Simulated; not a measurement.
# SiI4: a trial structure relaxed, part 3 of 4

Aim: relax SiI4 from this start, structure listed in a database for this formula (Pa-3, No. 205), and see where it ends.

DFT PBE, scalar-relativistic, plane waves, PAW. The steps go on from the part before.

## (4) Second relaxation

input.yaml reads:

```yaml
crystal:
  lattice:
    - [13.0464095882, 0.0, 0.0]
    - [0.0, 13.0464095882, 0.0]
    - [0.0, 0.0, 13.0464095882]
  atoms:
    - { symbol: Si, position: [0.3641045262, 0.6358954738, 0.1358954738] }
    - { symbol: Si, position: [0.1358954738, 0.1358954738, 0.1358954738] }
    - { symbol: Si, position: [0.8641045262, 0.6358954738, 0.3641045262] }
    - { symbol: Si, position: [0.1358954738, 0.3641045262, 0.6358954738] }
    - { symbol: Si, position: [0.6358954738, 0.1358954738, 0.3641045262] }
    - { symbol: Si, position: [0.3641045262, 0.8641045262, 0.6358954738] }
    - { symbol: Si, position: [0.8641045262, 0.8641045262, 0.8641045262] }
    - { symbol: Si, position: [0.6358954738, 0.3641045262, 0.8641045262] }
    - { symbol: I, position: [0.9844367979, 0.7438376557, 0.4612490942] }
    - { symbol: I, position: [0.0387509058, 0.4844367979, 0.7438376557] }
    - { symbol: I, position: [0.7443294405, 0.2443294405, 0.2556705595] }
    - { symbol: I, position: [0.7561623443, 0.5387509058, 0.4844367979] }
    - { symbol: I, position: [0.2561623443, 0.5387509058, 0.0155632021] }
    - { symbol: I, position: [0.0155632021, 0.2561623443, 0.5387509058] }
    - { symbol: I, position: [0.4612490942, 0.9844367979, 0.7438376557] }
    - { symbol: I, position: [0.2443294405, 0.2556705595, 0.7443294405] }
    - { symbol: I, position: [0.7561623443, 0.9612490942, 0.9844367979] }
    - { symbol: I, position: [0.7438376557, 0.0387509058, 0.4844367979] }
    - { symbol: I, position: [0.2556705595, 0.7556705595, 0.7443294405] }
    - { symbol: I, position: [0.2438376557, 0.4612490942, 0.5155632021] }
    - { symbol: I, position: [0.5387509058, 0.4844367979, 0.7561623443] }
    - { symbol: I, position: [0.4612490942, 0.5155632021, 0.2438376557] }
    - { symbol: I, position: [0.2443294405, 0.2443294405, 0.2443294405] }
    - { symbol: I, position: [0.9844367979, 0.7561623443, 0.9612490942] }
    - { symbol: I, position: [0.2561623443, 0.9612490942, 0.5155632021] }
    - { symbol: I, position: [0.7443294405, 0.2556705595, 0.7556705595] }
    - { symbol: I, position: [0.5155632021, 0.2438376557, 0.4612490942] }
    - { symbol: I, position: [0.0155632021, 0.2438376557, 0.0387509058] }
    - { symbol: I, position: [0.2438376557, 0.0387509058, 0.0155632021] }
    - { symbol: I, position: [0.2556705595, 0.7443294405, 0.2443294405] }
    - { symbol: I, position: [0.5155632021, 0.2561623443, 0.9612490942] }
    - { symbol: I, position: [0.7438376557, 0.4612490942, 0.9844367979] }
    - { symbol: I, position: [0.9612490942, 0.9844367979, 0.7561623443] }
    - { symbol: I, position: [0.4844367979, 0.7561623443, 0.5387509058] }
    - { symbol: I, position: [0.7556705595, 0.7443294405, 0.2556705595] }
    - { symbol: I, position: [0.5387509058, 0.0155632021, 0.2561623443] }
    - { symbol: I, position: [0.7556705595, 0.7556705595, 0.7556705595] }
    - { symbol: I, position: [0.0387509058, 0.0155632021, 0.2438376557] }
    - { symbol: I, position: [0.9612490942, 0.5155632021, 0.2561623443] }
    - { symbol: I, position: [0.4844367979, 0.7438376557, 0.0387509058] }
basis:
  ecutwfc: 420
kpoints:
  mp_grid: { grid: [2, 2, 2] }
hamiltonian:
  xc: pbe
scf:
  occupations: { method: gaussian, width: 0.02 }
output:
  forces: true
  stress: true
  eigenvalues: true
relax:
  adjacent_minimum: "off"
  f_tol: 0.01
  max_steps: 80
  cell: { stress_tol: 0.05 }
```

Launch:

```
$ dft run input.yaml --threads 4 --pin off --max-ram 10240MiB --backend cpu --events-out ev --progress --plain --runs-dir out
```

Output:

```text
Warning: RAYON_NUM_THREADS=4 ignored (pool sized by the plan → 4); use --threads N
Engine: dft, aarch64-unknown-linux-gnu
Pseudopotentials: kind: paw
Pseudopotential: Si, paw, valence charge 4, recommended cutoff 420 eV (normal), Si.paw
Pseudopotential: I, paw, valence charge 17, recommended cutoff 420 eV (normal), I.paw
Functional definition: PBE
  parameter kappa = 0.804
  parameter beta = 0.06672455060314922
  exchange = pbe_x(kappa = kappa, mu = beta*pi^2/3)
  correlation = pbe_c(beta = beta)
Crystal: 40 atoms, lattice volume = 2220.614 Å³
Basis set: ecut = 420 eV, 43507 PW (Γ), exchange–correlation on 180×180×180 points (8 copies of the dense FFT grid, shifted against one another)
Bands: 346, of which v1, the nominal top of the filled ones, is band 288 counted from 1 (287 counted from 0)
Symmetry: 24 space group operations
Space group: Pa-3 (ITA 205), of the structure as read, at distance tolerance 1.3e-4 Å
k-points: 4 of 8
Non-local potential: Si, projectors of the file, l = 0: 2, l = 1: 2, l = 2: 2
Non-local potential: I, projectors of the file, l = 0: 2, l = 1: 2, l = 2: 2, l = 3: 2
PAW form: soft (Blöchl's): semilocal exchange-correlation on the pseudo side does not see the compensation charge
PAW one-centre angular grid: Si, 110 points (default); XC on 64 Gauss nodes
PAW one-centre angular grid: I, 590 points (default); XC on 64 Gauss nodes
Initial density: superposition of atomic densities (neutral atoms: chi_scale 0, normalization atom), corrected by the library's trained network
Initial wavefunctions: pseudopotential atomic-orbital guess
Functional: x = pbe(κ = 0.804, μ = 0.2195149727645171), c = pbe(β = 0.06672455060314922)
SCF iter   1: F=—  HF=-245514.771694 eV  |F-HF|=—  |Δ(HF+E_count)|=         —  Δρ=8.10e-4  dr2=1.33e-2  ethr=1.77e-3  ⟨swp⟩=7.0  Hψ=5675  notcnv=0  defer=90
preconditioner: auto → Resta (q_TF=auto, 2.179 Å⁻¹)  ε∞=2.7  [insulator: Δε(μ)=2.803 eV  Ē_g=9.533 eV  σ=0.020 eV  W_gap=1.00  n_scr=388 (ndim 8)  ℏωp=12.6 eV  f_vac=0.313  D(μ)=0.00/eV (n_scr^D=0)  ε∞_Penn≈2.7]
SCF iter   2: F=—  HF=-245514.780844 eV  |F-HF|=—  |Δ(HF+E_count)|=   9.15e-3  Δρ=4.32e-4  dr2=6.68e-3  ethr=2.31e-6  ⟨swp⟩=3.0  Hψ=3022  notcnv=0  defer=200
SCF iter   3: F=—  HF=-245514.782242 eV  |F-HF|=—  |Δ(HF+E_count)|=   1.40e-3  Δρ=1.79e-4  dr2=7.15e-4  ethr=1.16e-6  ⟨swp⟩=2.0  Hψ=1576  notcnv=0  defer=200
SCF iter   4: F=—  HF=-245514.783128 eV  |F-HF|=—  |Δ(HF+E_count)|=   8.86e-4  Δρ=6.53e-5  dr2=2.09e-4  ethr=1.24e-7  ⟨swp⟩=2.0  Hψ=1696  notcnv=0  defer=200
SCF iter   5: F=—  HF=-245514.783285 eV  |F-HF|=—  |Δ(HF+E_count)|=   1.57e-4  Δρ=1.95e-5  dr2=2.36e-5  ethr=3.62e-8  ⟨swp⟩=2.0  Hψ=1568  notcnv=0  defer=200
SCF iter   6: F=—  HF=-245514.783190 eV  |F-HF|=—  |Δ(HF+E_count)|=   9.46e-5  Δρ=5.45e-6  dr2=7.68e-7  ethr=4.10e-9  ⟨swp⟩=3.0  Hψ=2372  notcnv=0  defer=200
SCF iter   7: F=-245514.783193 eV  HF=-245514.783193 eV  |F-HF|=4.40e-8  |Δ(HF+E_count)|=   2.43e-6  Δρ=1.34e-6  dr2=7.76e-8  ethr=1.74e-11  ⟨swp⟩=16.8  Hψ=8767  notcnv=0
SCF 1 converged in 7 iterations: F = -245514.783193 eV  dr2 = 7.76e-8
relax step   1: F+E_penalty+E_count = -245514.78319268 eV  Δ(F+E_penalty+E_count) = +0.000e0 eV  max|allowed force component| = 9.162e-3 eV/Å  Δτ_max = 0.0000 Å  P = +0.016 GPa  Ω = 2220.614 Å³  (7 SCF iters, dr2 threshold 1.00e-7 eV, accepted)
Initial density: handed on by an earlier stage of this run
Initial wavefunctions: pseudopotential atomic-orbital guess (no wavefunctions were taken with the density)
iter 1 solved again at ethr=9.50e-7 eV; its pass at ethr=3.10e-3 eV (dr2=5.47e-3 eV) is discarded
SCF iter   1: F=—  HF=-245514.783303 eV  |F-HF|=—  |Δ(HF+E_count)|=         —  Δρ=4.44e-6  dr2=3.52e-7  ethr=9.50e-7  ⟨swp⟩=10.0  Hψ=9488  notcnv=0  defer=2
eigensolver tolerance schedule: the retry pair's looser diagonalisation over-reported the residual by 15526.31 of it (diagonalisation noise at an unbounded share of the residual, at the tolerance the schedule requests for it); recorded, not acted on — ethr = c·dr2/N_el stays at c = 1.0e-1
preconditioner: auto → Resta (q_TF=auto, 2.179 Å⁻¹)  ε∞=2.7  [insulator: Δε(μ)=2.801 eV  Ē_g=9.534 eV  σ=0.020 eV  W_gap=1.00  n_scr=388 (ndim 8)  ℏωp=12.6 eV  f_vac=0.311  D(μ)=0.00/eV (n_scr^D=0)  ε∞_Penn≈2.7]
SCF iter   2: F=—  HF=-245514.783193 eV  |F-HF|=—  |Δ(HF+E_count)|=   1.10e-4  Δρ=3.09e-6  dr2=4.85e-7  ethr=6.12e-11  ⟨swp⟩=4.0  Hψ=3356  notcnv=0
SCF iter   3: F=—  HF=-245514.783193 eV  |F-HF|=—  |Δ(HF+E_count)|=   6.64e-8  Δρ=2.02e-6  dr2=1.41e-7  ethr=6.12e-11  ⟨swp⟩=1.0  Hψ=1384  notcnv=0
SCF iter   4: F=—  HF=-245514.783193 eV  |F-HF|=—  |Δ(HF+E_count)|=   4.95e-9  Δρ=7.34e-7  dr2=1.04e-8  ethr=2.44e-11  ⟨swp⟩=2.0  Hψ=1648  notcnv=0
SCF iter   5: F=-245514.783193 eV  HF=-245514.783193 eV  |F-HF|=8.73e-11  |Δ(HF+E_count)|=   8.03e-9  Δρ=1.41e-7  dr2=3.67e-10  ethr=1.00e-12  ⟨swp⟩=10.0  Hψ=7462  notcnv=0
SCF 2 converged in 5 iterations: F = -245514.783193 eV  dr2 = 3.67e-10
relax step   2: F+E_penalty+E_count = -245514.78319273 eV  Δ(F+E_penalty+E_count) = -4.360e-8 eV  max|allowed force component| = 9.167e-3 eV/Å  Δτ_max = 0.0000 Å  P = +0.016 GPa  Ω = 2220.614 Å³  stress off target by 1.57e-2 GPa  SCF on the basis re-selected at this cell (its energy is not comparable with the rows above)  (5 SCF iters)
basis re-selected at this cell: Δ(F+E_penalty+E_count) = -4.360e-8 eV, ΔP = +0.000 GPa vs the last step (what re-selecting the basis moved, of the pressure what is left beyond the Pulay correction that the steps carried, after the strain that the cell walked since its last selection, with what the two solves' SCF thresholds leave and, on support functions, any second-order correction that the steps lacked; it is no measure of the basis error at this ecutwfc). This SCF's stress stands 1.57e-2 GPa from its target on what of the cell is left free (relax.cell.stress_tol is 5.00e-2 GPa) and its largest allowed force component is 9.17e-3 eV/Å (relax.f_tol is 1.00e-2 eV/Å): within both
SCF converged after 5 iterations
Free energy (F): -245514.783193 eV
Harris-Foulkes:  -245514.783193 eV  (|F-HF|=8.73e-11)
Internal energy: -245514.783193 eV  (E = F + TS)
E sigma→0 (E₀):  -245514.783193 eV
Fermi energy:    2.221360 eV
--- Per-component energies (eV) ---
  E_band       = -14511.842041
  E_kinetic    = 6342.595807
  E_local      = -80256.833145  (includes V_loc(G=0)·N_el)
  E_nonlocal   = -2713.705811
  E_hartree    = 39955.417478
  E_xc         = -4516.049228
  E_vxc        = -4455.442159  (∫ρ·V_xc dr)
  E_paw        = -158215.204594  (= ΣΔE_a)
  E_vpaw       = -13339.291061  (= ΣTr[D̂ρ^β])
  E_aug_tail   = -0.000089  (compensation charges beyond the density's cutoff)
  E_ewald      = -46111.003610
  E_smearing   = -0.000000  (= −TS)
  E_closure    = -0.000000  (closes the sum)
  Σ components = -245514.783193   (vs F -245514.783193, Δ=0.00e0)
--- Forces (eV/Å), atoms counted from 1 ---
  atom   1  Si     0.00916676    -0.00916676    -0.00916676
  atom   2  Si    -0.00916676    -0.00916676    -0.00916676
  atom   3  Si     0.00916676    -0.00916676     0.00916676
  atom   4  Si    -0.00916676     0.00916676    -0.00916676
  atom   5  Si    -0.00916676    -0.00916676     0.00916676
  atom   6  Si     0.00916676     0.00916676    -0.00916676
  atom   7  Si     0.00916676     0.00916676     0.00916676
  atom   8  Si    -0.00916676     0.00916676     0.00916676
  atom   9  I     -0.00259291    -0.00277430    -0.00220762
  atom  10  I      0.00220762    -0.00259291    -0.00277430
  atom  11  I      0.00619415     0.00619415    -0.00619415
  atom  12  I      0.00277430     0.00220762    -0.00259291
  atom  13  I      0.00277430     0.00220762     0.00259291
  atom  14  I      0.00259291     0.00277430     0.00220762
  atom  15  I     -0.00220762    -0.00259291    -0.00277430
  atom  16  I      0.00619415    -0.00619415     0.00619415
  atom  17  I      0.00277430    -0.00220762    -0.00259291
  atom  18  I     -0.00277430     0.00220762    -0.00259291
  atom  19  I     -0.00619415    -0.00619415     0.00619415
  atom  20  I     -0.00277430    -0.00220762     0.00259291
  atom  21  I      0.00220762    -0.00259291     0.00277430
  atom  22  I     -0.00220762     0.00259291    -0.00277430
  atom  23  I      0.00619415     0.00619415     0.00619415
  atom  24  I     -0.00259291     0.00277430    -0.00220762
  atom  25  I      0.00277430    -0.00220762     0.00259291
  atom  26  I      0.00619415    -0.00619415    -0.00619415
  atom  27  I      0.00259291    -0.00277430    -0.00220762
  atom  28  I      0.00259291    -0.00277430     0.00220762
  atom  29  I     -0.00277430     0.00220762     0.00259291
  atom  30  I     -0.00619415     0.00619415     0.00619415
  atom  31  I      0.00259291     0.00277430    -0.00220762
  atom  32  I     -0.00277430    -0.00220762    -0.00259291
  atom  33  I     -0.00220762    -0.00259291     0.00277430
  atom  34  I     -0.00259291     0.00277430     0.00220762
  atom  35  I     -0.00619415     0.00619415    -0.00619415
  atom  36  I      0.00220762     0.00259291     0.00277430
  atom  37  I     -0.00619415    -0.00619415    -0.00619415
  atom  38  I      0.00220762     0.00259291    -0.00277430
  atom  39  I     -0.00220762     0.00259291     0.00277430
  atom  40  I     -0.00259291    -0.00277430     0.00220762
  max |Σ_I F_I| component: 7.81e-18 eV/Å
--- Stress (GPa, compression-positive) ---
        0.015682       0.000000       0.000000
        0.000000       0.015682       0.000000
        0.000000       0.000000       0.015682
  P = ⅓ Tr σ = 0.0157 GPa (0.157 kbar)
--- Band table (eV) ---
  k-point 0: bands = ["-42.8969", "-42.8969", "-42.8969", "-42.8969", "-42.8969", "-42.8969", "-42.8969", "-42.8969", "-42.8961", "-42.8961", "-42.8961", "-42.8961", "-42.8961", "-42.8961", "-42.8961", "-42.8961", "-42.8961", "-42.8961", "-42.8960", "-42.8960", "-42.8960", "-42.8960", "-42.8960", "-42.8960", "-42.8731", "-42.8731", "-42.8731", "-42.8731", "-42.8731", "-42.8731", "-42.8731", "-42.8731", "-42.8166", "-42.8166", "-42.8166", "-42.8166", "-42.8166", "-42.8166", "-42.8166", "-42.8166", "-42.8166", "-42.8166", "-42.8166", "-42.8166", "-42.8166", "-42.8166", "-42.8166", "-42.8166", "-42.8164", "-42.8164", "-42.8163", "-42.8163", "-42.8163", "-42.8163", "-42.8163", "-42.8163", "-42.8146", "-42.8146", "-42.8146", "-42.8146", "-42.8146", "-42.8146", "-42.8146", "-42.8146", "-42.8146", "-42.8146", "-42.8146", "-42.8146", "-42.8146", "-42.8146", "-42.8146", "-42.8146", "-42.8145", "-42.8145", "-42.8145", "-42.8145", "-42.8145", "-42.8145", "-42.8145", "-42.8145", "-42.7906", "-42.7906", "-42.7906", "-42.7906", "-42.7906", "-42.7906", "-42.7906", "-42.7906", "-42.7906", "-42.7906", "-42.7906", "-42.7906", "-42.7906", "-42.7906", "-42.7906", "-42.7906", "-42.6054", "-42.6054", "-42.6054", "-42.6054", "-42.6054", "-42.6054", "-42.6054", "-42.6054", "-42.6054", "-42.6054", "-42.6054", "-42.6054", "-42.6054", "-42.6054", "-42.6054", "-42.6054", "-42.6054", "-42.6054", "-42.6054", "-42.6054", "-42.6054", "-42.6054", "-42.6054", "-42.6054", "-42.6053", "-42.6053", "-42.6053", "-42.6053", "-42.6053", "-42.6053", "-42.6053", "-42.6053", "-42.6053", "-42.6053", "-42.6053", "-42.6053", "-42.6053", "-42.6053", "-42.6053", "-42.6053", "-42.6053", "-42.6053", "-42.6053", "-42.6053", "-42.6053", "-42.6053", "-42.6053", "-42.6053", "-42.5775", "-42.5775", "-42.5775", "-42.5775", "-42.5775", "-42.5775", "-42.5775", "-42.5775", "-42.5775", "-42.5775", "-42.5775", "-42.5775", "-42.5775", "-42.5775", "-42.5775", "-42.5775", "-11.4244", "-11.3678", "-11.3678", "-11.3678", "-11.3593", "-11.3593", "-11.3593", "-11.3499", "-10.4275", "-10.4275", "-10.4275", "-10.4089", "-10.4089", "-10.4089", "-10.4006", "-10.3836", "-10.3836", "-10.3836", "-10.3789", "-10.3789", "-10.3709", "-10.3709", "-10.3709", "-10.3547", "-10.3547", "-10.3524", "-10.3524", "-10.3524", "-10.3410", "-10.3410", "-10.3410", "-10.3376", "-5.5377", "-5.4331", "-5.4331", "-5.4331", "-5.4190", "-5.4093", "-5.4093", "-5.4093", "-2.2048", "-2.2048", "-2.2048", "-2.1379", "-2.1379", "-2.1379", "-2.1350", "-2.1300", "-2.0689", "-2.0689", "-2.0689", "-2.0575", "-2.0575", "-2.0415", "-2.0415", "-2.0415", "-2.0190", "-2.0190", "-2.0190", "-1.9931", "-1.9931", "-1.9598", "-1.9598", "-1.9598", "-0.4584", "-0.4584", "-0.4584", "-0.2802", "-0.2802", "-0.2802", "-0.2798", "-0.2798", "-0.2379", "-0.2379", "-0.2290", "-0.2290", "-0.2290", "-0.2038", "-0.2038", "-0.2038", "-0.0949", "-0.0949", "-0.0949", "-0.0206", "-0.0183", "-0.0183", "-0.0183", "0.0670", "0.0670", "0.0670", "0.0848", "0.0848", "0.2368", "0.2368", "0.2368", "0.2480", "0.2480", "0.2480", "0.2938", "0.2938", "0.3212", "0.4703", "0.4840", "0.4840", "0.4840", "0.5405", "0.5405", "0.5405", "0.5841", "0.6024", "0.6024", "0.6024", "0.6850", "0.6850", "0.6850", "0.7270", "0.7270", "0.7270", "0.7620", "0.7620", "0.7704", "0.7704", "0.7801", "0.7801", "0.7801", "0.8206", "0.8206", "0.8206", "3.6220", "3.7403", "3.7403", "3.7403", "3.7457", "3.7457", "3.7457", "3.7801", "5.1034", "5.2873", "5.2873", "5.3341", "5.3341", "5.3341", "5.3885", "5.3885", "5.3885", "5.4712", "5.4981", "5.4981", "5.4981", "5.5301", "5.5301", "5.6051", "5.6051", "5.6051", "5.7674", "5.7674", "5.7674", "5.7762", "5.7762", "5.7762", "6.2464", "7.4062", "7.4062", "7.4062", "7.4073", "7.4073", "7.4073", "7.5449", "7.5449", "7.5449", "7.7502", "7.7502", "7.7502", "7.9511", "8.0064", "8.0064", "8.0064", "8.1153", "8.1153", "8.1153", "8.1319", "8.1319", "8.1485", "8.1485", "8.1485", "8.2275"]
[... 3 lines left out ...]
--- Relaxed structure (1 steps of the walk, 1 accepted, 1 SCFs on fresh bases) ---
  F+E_penalty+E_count = -245514.78319273 eV   max|allowed force component| = 9.167e-3 eV/Å   (the final SCF, on the basis selected at the relaxed cell)
  cell:  # Å, volume = 2220.6138 Å³
    - [13.0464095882, 0.0, 0.0]
    - [0.0, 13.0464095882, 0.0]
    - [0.0, 0.0, 13.0464095882]
  atoms:
    - { symbol: Si, position: [0.3641045262, 0.6358954737999999, 0.13589547379999997] }
    - { symbol: Si, position: [0.13589547379999997, 0.13589547379999997, 0.13589547379999997] }
    - { symbol: Si, position: [0.8641045261999999, 0.6358954737999999, 0.3641045262] }
    - { symbol: Si, position: [0.13589547379999997, 0.3641045262, 0.6358954737999999] }
    - { symbol: Si, position: [0.6358954737999999, 0.13589547379999997, 0.3641045262] }
    - { symbol: Si, position: [0.3641045262, 0.8641045261999999, 0.6358954737999999] }
    - { symbol: Si, position: [0.8641045261999999, 0.8641045261999999, 0.8641045261999999] }
    - { symbol: Si, position: [0.6358954737999999, 0.3641045262, 0.8641045261999999] }
    - { symbol: I, position: [0.9844367978999998, 0.7438376556999999, 0.46124909419999993] }
    - { symbol: I, position: [0.0387509058, 0.48443679789999994, 0.7438376556999999] }
    - { symbol: I, position: [0.7443294404999999, 0.24432944049999994, 0.2556705595] }
    - { symbol: I, position: [0.7561623442999998, 0.5387509058, 0.48443679789999994] }
    - { symbol: I, position: [0.25616234429999996, 0.5387509058, 0.015563202099999996] }
    - { symbol: I, position: [0.015563202099999996, 0.25616234429999996, 0.5387509058] }
    - { symbol: I, position: [0.46124909419999993, 0.9844367978999998, 0.7438376556999999] }
    - { symbol: I, position: [0.24432944049999994, 0.2556705595, 0.7443294404999999] }
    - { symbol: I, position: [0.7561623442999998, 0.9612490941999998, 0.9844367978999998] }
    - { symbol: I, position: [0.7438376556999999, 0.0387509058, 0.48443679789999994] }
    - { symbol: I, position: [0.2556705595, 0.7556705594999998, 0.7443294404999999] }
    - { symbol: I, position: [0.24383765569999996, 0.46124909419999993, 0.5155632020999998] }
    - { symbol: I, position: [0.5387509058, 0.48443679789999994, 0.7561623442999998] }
    - { symbol: I, position: [0.46124909419999993, 0.5155632020999998, 0.24383765569999996] }
    - { symbol: I, position: [0.24432944049999994, 0.24432944049999994, 0.24432944049999994] }
    - { symbol: I, position: [0.9844367978999998, 0.7561623442999998, 0.9612490941999998] }
    - { symbol: I, position: [0.25616234429999996, 0.9612490941999998, 0.5155632020999998] }
    - { symbol: I, position: [0.7443294404999999, 0.2556705595, 0.7556705594999998] }
    - { symbol: I, position: [0.5155632020999998, 0.24383765569999996, 0.46124909419999993] }
    - { symbol: I, position: [0.015563202099999996, 0.24383765569999996, 0.0387509058] }
    - { symbol: I, position: [0.24383765569999996, 0.0387509058, 0.015563202099999996] }
    - { symbol: I, position: [0.2556705595, 0.7443294404999999, 0.24432944049999994] }
    - { symbol: I, position: [0.5155632020999998, 0.25616234429999996, 0.9612490941999998] }
    - { symbol: I, position: [0.7438376556999999, 0.46124909419999993, 0.9844367978999998] }
    - { symbol: I, position: [0.9612490941999998, 0.9844367978999998, 0.7561623442999998] }
    - { symbol: I, position: [0.48443679789999994, 0.7561623442999998, 0.5387509058] }
    - { symbol: I, position: [0.7556705594999998, 0.7443294404999999, 0.2556705595] }
    - { symbol: I, position: [0.5387509058, 0.015563202099999996, 0.25616234429999996] }
    - { symbol: I, position: [0.7556705594999998, 0.7556705594999998, 0.7556705594999998] }
    - { symbol: I, position: [0.0387509058, 0.015563202099999996, 0.24383765569999996] }
    - { symbol: I, position: [0.9612490941999998, 0.5155632020999998, 0.25616234429999996] }
    - { symbol: I, position: [0.48443679789999994, 0.7438376556999999, 0.0387509058] }
```

Run time: 3.5 min. Hardware: 4 threads of Arm Neoverse V2, shared host; peak memory 7.7 GiB.

Relaxation path:

```
step  energy from step 1 (eV/cell)  largest force component (eV/Å)  pressure (GPa)  volume (Å³)
   1                        0.0000                          0.0092            0.02      2220.61
   2                        0.0000                          0.0092            0.02      2220.61
```

Step 1 is the start. Step 2 repeats the geometry before it on a plane-wave basis chosen anew for that cell, so its energy need not be comparable with the rows above.

|  | before | after | change |
| --- | --- | --- | --- |
| a (Å) | 13.046 | 13.046 | 0.0 % |
| b (Å) | 13.046 | 13.046 | 0.0 % |
| c (Å) | 13.046 | 13.046 | 0.0 % |
| volume (Å³/atom) | 55.52 | 55.52 | 0.0 % |
| shortest distance (Å) | 2.450 | 2.450 | 0.0 % |
| space group (0.01 Å) | Pa-3 | Pa-3 | same |

Forces and stress were held to the start's 24 operations: a distortion of lower symmetry was not tested.

(Part 3 of 4 ends here.)
